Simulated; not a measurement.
# CH5GeNSe: a few steps of dynamics

Aim: follow CH5GeNSe for 20 steps with a Nosé-Hoover thermostat (300 K) and see how far bonds stretch and how energy moves between motion and potential.

Program: an electronic-structure code, Gaussian basis. Level of theory: PBE/def2-SVP with D4 dispersion. These are calculated values, not measurements.

## 1. The relaxed structure

The structure was relaxed beforehand with PBE0-D4 in a triple-zeta def2 set.

SMILES `[NH2][GeH2][CH]=[Se]`, 9 atoms, charge 0, spin multiplicity 1.

Atoms are counted from 1 here; the program's logs count them from 0.

Bond lengths: N1–Ge2 1.829 Å, N1–H5 1.012 Å, N1–H6 1.012 Å, Ge2–C3 1.967 Å, Ge2–H7 1.538 Å, Ge2–H8 1.538 Å, C3–Se4 1.752 Å, C3–H9 1.092 Å. Angles: Ge2–N1–H5 112.8°, Ge2–N1–H6 112.8°, H5–N1–H6 107.2°, N1–Ge2–C3 113.3°, N1–Ge2–H7 108.4°, N1–Ge2–H8 108.4°, C3–Ge2–H7 107.9°, C3–Ge2–H8 107.9°, H7–Ge2–H8 111.0°, Ge2–C3–Se4 123.6°, Ge2–C3–H9 118.5°, Se4–C3–H9 117.9°.

Coordinates:

```csv
atom,x (Å),y (Å),z (Å)
N1,-0.3028,0.9128,-1.3674
Ge2,0.7681,-0.0005,-0.1987
C3,-0.2229,-0.7978,1.3022
Se4,-1.9570,-0.6545,1.5045
H5,-1.0064,0.3247,-1.7958
H6,-0.7848,1.6892,-0.9327
H7,1.7991,0.9816,0.3831
H8,1.4618,-1.1398,-0.9649
H9,0.3336,-1.3621,2.0528
```

## 2. Dynamics

File in.yaml:

```yaml
crystal:
  periodic: [false, false, false]
  atoms:
    - {symbol: N, position_ang: [-0.302819, 0.912762, -1.367414]}
    - {symbol: Ge, position_ang: [0.768050, -0.000501, -0.198729]}
    - {symbol: C, position_ang: [-0.222873, -0.797814, 1.302187]}
    - {symbol: Se, position_ang: [-1.957033, -0.654505, 1.504507]}
    - {symbol: H, position_ang: [-1.006380, 0.324747, -1.795815]}
    - {symbol: H, position_ang: [-0.784787, 1.689154, -0.932721]}
    - {symbol: H, position_ang: [1.799092, 0.981590, 0.383115]}
    - {symbol: H, position_ang: [1.461755, -1.139763, -0.964919]}
    - {symbol: H, position_ang: [0.333592, -1.362068, 2.052790]}
basis:
  gaussian: {orbitals: def2-SVP}
hamiltonian: {xc: {name: PBE}, dispersion: d4}
md: {timestep: 0.5 fs, n_steps: 20, ensemble: nvt_nose_hoover, temperature: 300, initial_velocities: maxwell_boltzmann, seed: 184}
```

On the command line:

```console
$ dft run in.yaml --threads 4 --pin off --events-out ev --progress --plain --max-ram 10444MiB
```

Log:

```text
Functional definition: PBE
  name "PBE"
  cite "Perdew, Burke & Ernzerhof, Phys. Rev. Lett. 77, 3865 (1996) doi:10.1103/PhysRevLett.77.3865"
  parent pbe
  parameter kappa = 0.804
  parameter beta = 0.06672455060314922
  exchange = pbe_x(kappa = kappa, mu = beta*pi^2/3)
  correlation = pbe_c(beta = beta)
1317 factors; their error is unknown
mean field evaluation 1: about -124421.5750 eV, gradient 8.3e1 eV
mean field evaluation 2: about -124367.1824 eV, gradient 1.5e2 eV
mean field evaluation 4: about -124436.0523 eV, gradient 1.8e1 eV
mean field evaluation 8: about -124436.8572 eV, gradient 3.0e-1 eV
mean field evaluation 16: about -124436.7125 eV, gradient 2.0e-3 eV
mean field -124436.71250036 eV, -4572.9648381549 hartree, gradient 4.2e-5 eV, S^2 0.000000; 1 other end points of the search recorded, 0 dependent functions left out
the calculation of the forces begins
reference -124436.71253621 eV, -4572.9648394724 hartree; 42, 42 occupied and 75, 75 virtual orbitals, 1317 factors
md step     0: t =     0.00 fs  T =   300.0 K  F+E_penalty+E_count = -124436.92732917 eV  E_kin = 0.271446 eV  conserved = -124436.65588317 eV  (44 SCF iters)
these checks for a lower state are left out or cut short: starts, cluster_reference, orbital_swaps, neighbouring_geometries, increment
1317 factors; their error is unknown
mean field -124436.70415250 eV, -4572.9645313768 hartree, gradient 2.1e-5 eV, S^2 0.000000; 0 other end points of the search recorded, 0 dependent functions left out
the calculation of the forces begins
reference -124436.70418831 eV, -4572.9645326929 hartree; 42, 42 occupied and 75, 75 virtual orbitals, 1317 factors
md step     1: t =     0.50 fs  T =   290.9 K  F+E_penalty+E_count = -124436.91881116 eV  E_kin = 0.263199 eV  conserved = -124436.65561176 eV  (30 SCF iters, 3 dispersion substeps)
these checks for a lower state are left out or cut short: starts, cluster_reference, orbital_swaps, neighbouring_geometries, increment
1317 factors; their error is unknown
mean field evaluation 32: about -124436.8383 eV, gradient 8.3e-1 eV
mean field -124436.69480821 eV, -4572.9641879807 hartree, gradient 2.1e-5 eV, S^2 0.000000; 0 other end points of the search recorded, 0 dependent functions left out
the calculation of the forces begins
reference -124436.69484400 eV, -4572.9641892960 hartree; 42, 42 occupied and 75, 75 virtual orbitals, 1317 factors
md step     2: t =     1.00 fs  T =   280.7 K  F+E_penalty+E_count = -124436.90927062 eV  E_kin = 0.253947 eV  conserved = -124436.65532365 eV  (30 SCF iters, 3 dispersion substeps)
these checks for a lower state are left out or cut short: starts, cluster_reference, orbital_swaps, neighbouring_geometries, increment
1317 factors; their error is unknown
mean field -124436.68888927 eV, -4572.9639704634 hartree, gradient 2.1e-5 eV, S^2 0.000000; 0 other end points of the search recorded, 0 dependent functions left out
the calculation of the forces begins
reference -124436.68892505 eV, -4572.9639717785 hartree; 42, 42 occupied and 75, 75 virtual orbitals, 1317 factors
md step     3: t =     1.50 fs  T =   274.0 K  F+E_penalty+E_count = -124436.90312844 eV  E_kin = 0.247944 eV  conserved = -124436.65518634 eV  (30 SCF iters, 3 dispersion substeps)
these checks for a lower state are left out or cut short: starts, cluster_reference, orbital_swaps, neighbouring_geometries, increment
1317 factors; their error is unknown
mean field -124436.68846505 eV, -4572.9639548739 hartree, gradient 2.1e-5 eV, S^2 0.000000; 0 other end points of the search recorded, 0 dependent functions left out
the calculation of the forces begins
reference -124436.68850085 eV, -4572.9639561895 hartree; 42, 42 occupied and 75, 75 virtual orbitals, 1317 factors
md step     4: t =     2.00 fs  T =   273.2 K  F+E_penalty+E_count = -124436.90245728 eV  E_kin = 0.247166 eV  conserved = -124436.65529487 eV  (30 SCF iters, 3 dispersion substeps)
these checks for a lower state are left out or cut short: starts, cluster_reference, orbital_swaps, neighbouring_geometries, increment
1317 factors; their error is unknown
mean field -124436.69186673 eV, -4572.9640798831 hartree, gradient 2.2e-5 eV, S^2 0.000000; 0 other end points of the search recorded, 0 dependent functions left out
the calculation of the forces begins
reference -124436.69190256 eV, -4572.9640811998 hartree; 42, 42 occupied and 75, 75 virtual orbitals, 1317 factors
md step     5: t =     2.50 fs  T =   276.3 K  F+E_penalty+E_count = -124436.90559597 eV  E_kin = 0.250016 eV  conserved = -124436.65558701 eV  (30 SCF iters, 3 dispersion substeps)
these checks for a lower state are left out or cut short: starts, cluster_reference, orbital_swaps, neighbouring_geometries, increment
1317 factors; their error is unknown
mean field evaluation 64: about -124436.6946 eV, gradient 6.5e-4 eV
mean field -124436.69462607 eV, -4572.9641812870 hartree, gradient 2.3e-5 eV, S^2 0.000000; 0 other end points of the search recorded, 0 dependent functions left out
the calculation of the forces begins
reference -124436.69466194 eV, -4572.9641826052 hartree; 42, 42 occupied and 75, 75 virtual orbitals, 1317 factors
md step     6: t =     3.00 fs  T =   278.7 K  F+E_penalty+E_count = -124436.90808678 eV  E_kin = 0.252216 eV  conserved = -124436.65588270 eV  (30 SCF iters, 3 dispersion substeps)
these checks for a lower state are left out or cut short: starts, cluster_reference, orbital_swaps, neighbouring_geometries, increment
1317 factors; their error is unknown
mean field -124436.69215715 eV, -4572.9640905558 hartree, gradient 2.4e-5 eV, S^2 0.000000; 0 other end points of the search recorded, 0 dependent functions left out
the calculation of the forces begins
reference -124436.69219306 eV, -4572.9640918757 hartree; 42, 42 occupied and 75, 75 virtual orbitals, 1317 factors
md step     7: t =     3.50 fs  T =   275.6 K  F+E_penalty+E_count = -124436.90535456 eV  E_kin = 0.249356 eV  conserved = -124436.65601507 eV  (30 SCF iters, 3 dispersion substeps)
these checks for a lower state are left out or cut short: starts, cluster_reference, orbital_swaps, neighbouring_geometries, increment
1317 factors; their error is unknown
mean field -124436.68229608 eV, -4572.9637281684 hartree, gradient 2.5e-5 eV, S^2 0.000000; 0 other end points of the search recorded, 0 dependent functions left out
the calculation of the forces begins
reference -124436.68233204 eV, -4572.9637294899 hartree; 42, 42 occupied and 75, 75 virtual orbitals, 1317 factors
md step     8: t =     4.00 fs  T =   264.5 K  F+E_penalty+E_count = -124436.89524418 eV  E_kin = 0.239339 eV  conserved = -124436.65592853 eV  (30 SCF iters, 3 dispersion substeps)
these checks for a lower state are left out or cut short: starts, cluster_reference, orbital_swaps, neighbouring_geometries, increment
1317 factors; their error is unknown
mean field -124436.66623122 eV, -4572.9631377956 hartree, gradient 2.6e-5 eV, S^2 0.000000; 0 other end points of the search recorded, 0 dependent functions left out
the calculation of the forces begins
reference -124436.66626722 eV, -4572.9631391184 hartree; 42, 42 occupied and 75, 75 virtual orbitals, 1317 factors
md step     9: t =     4.50 fs  T =   246.8 K  F+E_penalty+E_count = -124436.87894959 eV  E_kin = 0.223301 eV  conserved = -124436.65567863 eV  (30 SCF iters, 3 dispersion substeps)
these checks for a lower state are left out or cut short: starts, cluster_reference, orbital_swaps, neighbouring_geometries, increment
1317 factors; their error is unknown
mean field -124436.64773113 eV, -4572.9624579298 hartree, gradient 2.7e-5 eV, S^2 0.000000; 0 other end points of the search recorded, 0 dependent functions left out
the calculation of the forces begins
reference -124436.64776715 eV, -4572.9624592533 hartree; 42, 42 occupied and 75, 75 virtual orbitals, 1317 factors
md step    10: t =     5.00 fs  T =   226.5 K  F+E_penalty+E_count = -124436.86024192 eV  E_kin = 0.204907 eV  conserved = -124436.65537439 eV  (30 SCF iters, 3 dispersion substeps)
these checks for a lower state are left out or cut short: starts, cluster_reference, orbital_swaps, neighbouring_geometries, increment
1317 factors; their error is unknown
mean field evaluation 96: about -124436.7810 eV, gradient 1.2e-3 eV
mean field -124436.63149630 eV, -4572.9618613107 hartree, gradient 1.0e-5 eV, S^2 0.000000; 0 other end points of the search recorded, 0 dependent functions left out
the calculation of the forces begins
reference -124436.63153232 eV, -4572.9618626346 hartree; 42, 42 occupied and 75, 75 virtual orbitals, 1317 factors
md step    11: t =     5.50 fs  T =   208.6 K  F+E_penalty+E_count = -124436.84382190 eV  E_kin = 0.188752 eV  conserved = -124436.65511942 eV  (31 SCF iters, 3 dispersion substeps)
these checks for a lower state are left out or cut short: starts, cluster_reference, orbital_swaps, neighbouring_geometries, increment
1317 factors; their error is unknown
mean field -124436.62152456 eV, -4572.9614948561 hartree, gradient 1.0e-5 eV, S^2 0.000000; 0 other end points of the search recorded, 0 dependent functions left out
the calculation of the forces begins
reference -124436.62156058 eV, -4572.9614961799 hartree; 42, 42 occupied and 75, 75 virtual orbitals, 1317 factors
md step    12: t =     6.00 fs  T =   197.6 K  F+E_penalty+E_count = -124436.83368635 eV  E_kin = 0.178765 eV  conserved = -124436.65498274 eV  (31 SCF iters, 3 dispersion substeps)
these checks for a lower state are left out or cut short: starts, cluster_reference, orbital_swaps, neighbouring_geometries, increment
1317 factors; their error is unknown
mean field -124436.61998334 eV, -4572.9614382171 hartree, gradient 1.0e-5 eV, S^2 0.000000; 0 other end points of the search recorded, 0 dependent functions left out
the calculation of the forces begins
reference -124436.62001935 eV, -4572.9614395407 hartree; 42, 42 occupied and 75, 75 virtual orbitals, 1317 factors
md step    13: t =     6.50 fs  T =   195.7 K  F+E_penalty+E_count = -124436.83200137 eV  E_kin = 0.177085 eV  conserved = -124436.65499323 eV  (31 SCF iters, 3 dispersion substeps)
these checks for a lower state are left out or cut short: starts, cluster_reference, orbital_swaps, neighbouring_geometries, increment
1317 factors; their error is unknown
mean field -124436.62671492 eV, -4572.9616855985 hartree, gradient 2.7e-5 eV, S^2 0.000000; 0 other end points of the search recorded, 0 dependent functions left out
the calculation of the forces begins
reference -124436.62675093 eV, -4572.9616869215 hartree; 42, 42 occupied and 75, 75 virtual orbitals, 1317 factors
md step    14: t =     7.00 fs  T =   202.9 K  F+E_penalty+E_count = -124436.83860819 eV  E_kin = 0.183559 eV  conserved = -124436.65514474 eV  (30 SCF iters, 3 dispersion substeps)
these checks for a lower state are left out or cut short: starts, cluster_reference, orbital_swaps, neighbouring_geometries, increment
1317 factors; their error is unknown
mean field evaluation 128: about -124436.6393 eV, gradient 2.6e-5 eV
mean field -124436.63932161 eV, -4572.9621488856 hartree, gradient 2.6e-5 eV, S^2 0.000000; 0 other end points of the search recorded, 0 dependent functions left out
the calculation of the forces begins
reference -124436.63935759 eV, -4572.9621502080 hartree; 42, 42 occupied and 75, 75 virtual orbitals, 1317 factors
md step    15: t =     7.50 fs  T =   216.4 K  F+E_penalty+E_count = -124436.85110834 eV  E_kin = 0.195824 eV  conserved = -124436.65540163 eV  (30 SCF iters, 3 dispersion substeps)
these checks for a lower state are left out or cut short: starts, cluster_reference, orbital_swaps, neighbouring_geometries, increment
1317 factors; their error is unknown
mean field -124436.65374687 eV, -4572.9626790040 hartree, gradient 2.5e-5 eV, S^2 0.000000; 0 other end points of the search recorded, 0 dependent functions left out
the calculation of the forces begins
reference -124436.65378283 eV, -4572.9626803255 hartree; 42, 42 occupied and 75, 75 virtual orbitals, 1317 factors
md step    16: t =     8.00 fs  T =   232.0 K  F+E_penalty+E_count = -124436.86544433 eV  E_kin = 0.209886 eV  conserved = -124436.65570229 eV  (30 SCF iters, 3 dispersion substeps)
these checks for a lower state are left out or cut short: starts, cluster_reference, orbital_swaps, neighbouring_geometries, increment
1317 factors; their error is unknown
mean field -124436.66528582 eV, -4572.9631030529 hartree, gradient 2.4e-5 eV, S^2 0.000000; 0 other end points of the search recorded, 0 dependent functions left out
the calculation of the forces begins
reference -124436.66532175 eV, -4572.9631043731 hartree; 42, 42 occupied and 75, 75 virtual orbitals, 1317 factors
md step    17: t =     8.50 fs  T =   244.4 K  F+E_penalty+E_count = -124436.87690936 eV  E_kin = 0.221121 eV  conserved = -124436.65596322 eV  (30 SCF iters, 3 dispersion substeps)
these checks for a lower state are left out or cut short: starts, cluster_reference, orbital_swaps, neighbouring_geometries, increment
1317 factors; their error is unknown
mean field -124436.66993238 eV, -4572.9632738108 hartree, gradient 2.3e-5 eV, S^2 0.000000; 0 other end points of the search recorded, 0 dependent functions left out
the calculation of the forces begins
reference -124436.66996827 eV, -4572.9632751297 hartree; 42, 42 occupied and 75, 75 virtual orbitals, 1317 factors
md step    18: t =     9.00 fs  T =   249.3 K  F+E_penalty+E_count = -124436.88149368 eV  E_kin = 0.225612 eV  conserved = -124436.65609148 eV  (30 SCF iters, 3 dispersion substeps)
these checks for a lower state are left out or cut short: starts, cluster_reference, orbital_swaps, neighbouring_geometries, increment
1317 factors; their error is unknown
mean field -124436.66582902 eV, -4572.9631230149 hartree, gradient 2.3e-5 eV, S^2 0.000000; 0 other end points of the search recorded, 0 dependent functions left out
the calculation of the forces begins
reference -124436.66586487 eV, -4572.9631243324 hartree; 42, 42 occupied and 75, 75 virtual orbitals, 1317 factors
md step    19: t =     9.50 fs  T =   244.9 K  F+E_penalty+E_count = -124436.87733407 eV  E_kin = 0.221564 eV  conserved = -124436.65601523 eV  (30 SCF iters, 3 dispersion substeps)
these checks for a lower state are left out or cut short: starts, cluster_reference, orbital_swaps, neighbouring_geometries, increment
1317 factors; their error is unknown
mean field evaluation 160: about -124436.6543 eV, gradient 1.6e-1 eV
mean field -124436.65432155 eV, -4572.9627001231 hartree, gradient 2.2e-5 eV, S^2 0.000000; 0 other end points of the search recorded, 0 dependent functions left out
the calculation of the forces begins
reference -124436.65435736 eV, -4572.9627014393 hartree; 42, 42 occupied and 75, 75 virtual orbitals, 1317 factors
1317 factors; their error is unknown
mean field -124436.65432155 eV, -4572.9627001231 hartree, gradient 2.2e-5 eV, S^2 0.000000; 2 other end points of the search recorded, 0 dependent functions left out
the calculation of the forces begins
reference -124436.65435736 eV, -4572.9627014393 hartree; 42, 42 occupied and 75, 75 virtual orbitals, 1317 factors
md step    20: t =    10.00 fs  T =   232.4 K  F+E_penalty+E_count = -124436.86576883 eV  E_kin = 0.210318 eV  conserved = -124436.65573317 eV  (44 SCF iters, 3 dispersion substeps)
Total energy: -124436.86580465 eV, -4572.9704719837 hartree
Atom 0 at    -0.296395     0.942328    -1.427900 Å, force     1.289407    -0.204244     0.392482 eV/Å
Atom 1 at     0.794379     0.003478    -0.216507 Å, force    -0.617175     0.041383     0.507727 eV/Å
Atom 2 at    -0.253118    -0.798197     1.319968 Å, force     0.921937     0.407857    -0.899724 eV/Å
Atom 3 at    -1.979837    -0.664924     1.524243 Å, force    -0.838025     0.067179     0.092677 eV/Å
Atom 4 at    -1.119095     0.405847    -1.658968 Å, force    -0.706633    -0.599361    -0.234873 eV/Å
Atom 5 at    -0.647693     1.739745    -0.902704 Å, force    -0.200193     0.538868     0.168753 eV/Å
Atom 6 at     1.790027     1.005018     0.438025 Å, force    -0.023433     0.049996    -0.141137 eV/Å
Atom 7 at     1.582062    -1.182390    -0.814107 Å, force     0.012374    -0.014545    -0.308782 eV/Å
Atom 8 at     0.358518    -1.351230     2.043646 Å, force     0.161740    -0.287133     0.422878 eV/Å
Dipole moment:     0.071392    -0.009326     0.053972 e Å
```

It took 9 s on 4 threads of AMD EPYC 9R45, shared host.

## 3. Frames and traces

Step by step, with energies from the first frame:

```csv
time (fs),T (K),potential (meV),conserved (meV),N1–H5 (Å)
0.0,300,0.0,0.00,1.012
0.5,291,8.5,0.27,1.001
1.0,281,18.1,0.56,0.994
1.5,274,24.2,0.70,0.990
2.0,273,24.9,0.59,0.991
2.5,276,21.7,0.30,0.997
3.0,279,19.2,0.00,1.006
3.5,276,22.0,-0.13,1.018
4.0,265,32.1,-0.05,1.031
4.5,247,48.4,0.20,1.044
5.0,226,67.1,0.51,1.056
5.5,209,83.5,0.76,1.065
6.0,198,93.6,0.90,1.070
6.5,196,95.3,0.89,1.072
7.0,203,88.7,0.74,1.071
7.5,216,76.2,0.48,1.065
8.0,232,61.9,0.18,1.056
8.5,244,50.4,-0.08,1.045
9.0,249,45.8,-0.21,1.033
9.5,245,50.0,-0.13,1.020
10.0,232,61.6,0.15,1.009
```

Positions (Å) and forces (eV/Å) at 10.0 fs:

```xyz
9

N    -0.296    0.942   -1.428    1.289   -0.204    0.392
Ge    0.794    0.003   -0.217   -0.617    0.041    0.508
C    -0.253   -0.798    1.320    0.922    0.408   -0.900
Se   -1.980   -0.665    1.524   -0.838    0.067    0.093
H    -1.119    0.406   -1.659   -0.707   -0.599   -0.235
H    -0.648    1.740   -0.903   -0.200    0.539    0.169
H     1.790    1.005    0.438   -0.023    0.050   -0.141
H     1.582   -1.182   -0.814    0.012   -0.015   -0.309
H     0.359   -1.351    2.044    0.162   -0.287    0.423
```

## 4. Results

| quantity | value |
| --- | --- |
| length | 20 steps of 0.5 fs |
| temperature, first and last frame | 300, 232 K |
| temperature, second half | mean 223 K, from 196 to 249 K |
| swing of the potential | 95 meV |
| largest change of the conserved energy | 0.90 meV |
| range of N1–H5 | 0.990 to 1.072 Å |

What this shows: The temperature starts at 300 K and ranges from 196 to 300 K; in so small a system it swings widely. The conserved energy moves by 0.90 meV, 0.9 % of the potential's swing, so the step is short enough for this stretch. N1–H5 swings most, by 0.08 Å; no bond breaks. A run of 10 fs gives no averages.
